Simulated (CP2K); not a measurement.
# HI (SMILES I): PBE0/TZV2P-MOLOPT-PBE0-GTH (core potential)

Aim: a single-point energy of HI. 

The results are computed with CP2K 2026.2.

1 further run of the same task is left out (it didn't finish).

## (1) Starting point

The species is HI (2 atoms), meant as a singlet with charge 0. SMILES: `I`. The coordinates come from a PBE0-D4/def2-TZVP relaxation.

Bond lengths: I1–H2 1.610 Å.

## (2) A single-point energy at PBE0/TZV2P-MOLOPT-PBE0-GTH (core potential)

molecule.xyz reads:

```xyz
2

I     -0.683900     0.245800    -0.346200
H      0.683900    -0.245800     0.346200
```

calc.inp reads:

```
&FORCE_EVAL
    METHOD QS
    &DFT
        BASIS_SET_FILE_NAME BASIS_MOLOPT_UZH
        BASIS_SET_FILE_NAME BASIS_ADMM_UZH
        POTENTIAL_FILE_NAME POTENTIAL_UZH
        &QS
            METHOD GPW
            EPS_DEFAULT 1.0E-10
        &END QS
        &MGRID
            CUTOFF 400
            REL_CUTOFF 50
            NGRIDS 4
        &END MGRID
        &POISSON
            PERIODIC NONE
            POISSON_SOLVER WAVELET
        &END POISSON
        &SCF
            SCF_GUESS ATOMIC
            EPS_SCF 1.0E-06
            MAX_SCF 40
            &OT
                MINIMIZER CG
                PRECONDITIONER FULL_SINGLE_INVERSE
            &END OT
            &OUTER_SCF
                EPS_SCF 1.0E-06
                MAX_SCF 5
            &END OUTER_SCF
        &END SCF
        &XC
            &XC_FUNCTIONAL
                &PBE
                    SCALE_X 0.75
                    SCALE_C 1.0
                &END PBE
            &END XC_FUNCTIONAL
            &HF
                FRACTION 0.25
                &SCREENING
                    EPS_SCHWARZ 1.0E-09
                &END SCREENING
                &MEMORY
                    MAX_MEMORY 1050
                &END MEMORY
            &END HF
        &END XC
        &AUXILIARY_DENSITY_MATRIX_METHOD
            ADMM_TYPE ADMMS
            EXCH_CORRECTION_FUNC PBEX
        &END AUXILIARY_DENSITY_MATRIX_METHOD
        &PRINT
            &MOMENTS
                PERIODIC F
                REFERENCE COM
                MAX_MOMENT 1
            &END MOMENTS
            &MO_CUBES
                NLUMO 3
                NHOMO -1
                WRITE_CUBE F
            &END MO_CUBES
            &HIRSHFELD OFF
            &END HIRSHFELD
        &END PRINT
    &END DFT
    &SUBSYS
        &CELL
            ABC 11.4 11.4 11.4
            PERIODIC NONE
        &END CELL
        &TOPOLOGY
            COORD_FILE_NAME molecule.xyz
            COORD_FILE_FORMAT XYZ
            &CENTER_COORDINATES
            &END CENTER_COORDINATES
        &END TOPOLOGY
        &KIND I
            BASIS_SET ORB TZV2P-MOLOPT-PBE0-GTH-q7
            BASIS_SET AUX_FIT admm-tzp-q7
            POTENTIAL GTH-PBE0-q7
        &END KIND
        &KIND H
            BASIS_SET ORB TZV2P-MOLOPT-PBE0-GTH-q1
            BASIS_SET AUX_FIT admm-tzp-q1
            POTENTIAL GTH-PBE0-q1
        &END KIND
    &END SUBSYS
&END FORCE_EVAL

&GLOBAL
    PROJECT_NAME calc
    RUN_TYPE ENERGY
    PRINT_LEVEL MEDIUM
&END GLOBAL
```

Command:

```
$ OMP_NUM_THREADS=1 cp2k.psmp -i calc.inp > calc.out 2>&1
```

What values should one expect? Wanted: total energy; dipole moment; HOMO energy; LUMO energy; HOMO–LUMO gap.

Answer, from the run:

Level: PBE0/TZV2P-MOLOPT-PBE0-GTH (core potential).

| quantity | value |
| --- | --- |
| total energy | -12.10157 Eh |
| dipole moment | 0.51 D |
| HOMO energy | -7.96 eV |
| LUMO energy | -0.70 eV |
| HOMO–LUMO gap | 7.26 eV |

Experiment gives 0.45 D for the dipole moment (NIST CCCBDB), so the computed value is 0.06 D (14 %) too high.

**Sources of the measured values.**

From NIST CCCBDB, for the gas: dipole moment 0.45 D.

Timing: the CP2K run behind this (2 atoms in its input) needed 75 s (wall time) on one thread of AMD EPYC 9R45 (Zen 5). The host was shared with other jobs, which can slow a run.
